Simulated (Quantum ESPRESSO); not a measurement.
# TiCuSn under changes of volume

One of the cells (16.699 Å³/atom); the others are scaled copies at fixed shape and fractional positions:

```xyz
6
Lattice="4.3890 0.0000 0.0000 -2.1945 3.8010 0.0000 0.0000 0.0000 6.0058" Properties=species:S:1:pos:R:3 pbc="T T T"
Sn    0.0000    2.5340    1.4627
Sn    2.1945    1.2670    4.4656
Cu    0.0000    2.5340    4.6835
Cu    2.1945    1.2670    1.6806
Ti    0.0000    0.0000    5.9976
Ti    0.0000    0.0000    2.9946
```

The cell comes from a database or a generator and needn't be the stable form of this composition.

| Quantity | Value |
| --- | --- |
| Program | Quantum ESPRESSO 7.5 |
| Functional | LDA |
| Potentials or basis | GBRV 1.5 LDA |
| Cutoff | 925 eV |
| Density cutoff | 7401 eV |
| k mesh | 5 × 5 × 4 |
| Occupations | fermi-dirac, width 0.05 eV |
| Spin | no spin polarisation |

```tsv
volume (Å³/atom)	energy over the lowest point (meV/atom)	pressure (GPa)
15.697	0.00	1.1
16.031	0.23	-1.8
16.365	6.21	-4.4
16.699	?	?
17.033	32.84	-8.7
17.367	52.39	-10.6
17.701	75.51	-12.1
```

Question: What does the run at 16.699 Å³/atom give?

Answer: Energy over the lowest point 17.25 meV/atom; pressure -6.7 GPa.

Worked out: A Birch-Murnaghan fit of order 3 (a polynomial in V^(-2/3)) to the other rows has its minimum at 15.85 Å³/atom with B0 = V·E''(V) = 139 GPa and B' = 4.7 at fixed shape and positions, which overstates the stiffness. It gives 17.27 meV/atom at 16.699 Å³/atom, against the run's 17.25, and -dE/dV = -6.4 GPa, against -6.7.

Energies are extrapolated to zero smearing.

Timing: 7 timed runs behind this (LDA single point; inputs of 6 atoms) needed 2.1 to 2.4 min of wall time each (median 2.3 min), on 2 MPI ranks of Arm Neoverse V2. Launch command: `OMP_NUM_THREADS=1 mpirun -n 2 pw.x -nk 2 -in pw.in > pw.out`. The hosts were shared with other jobs.
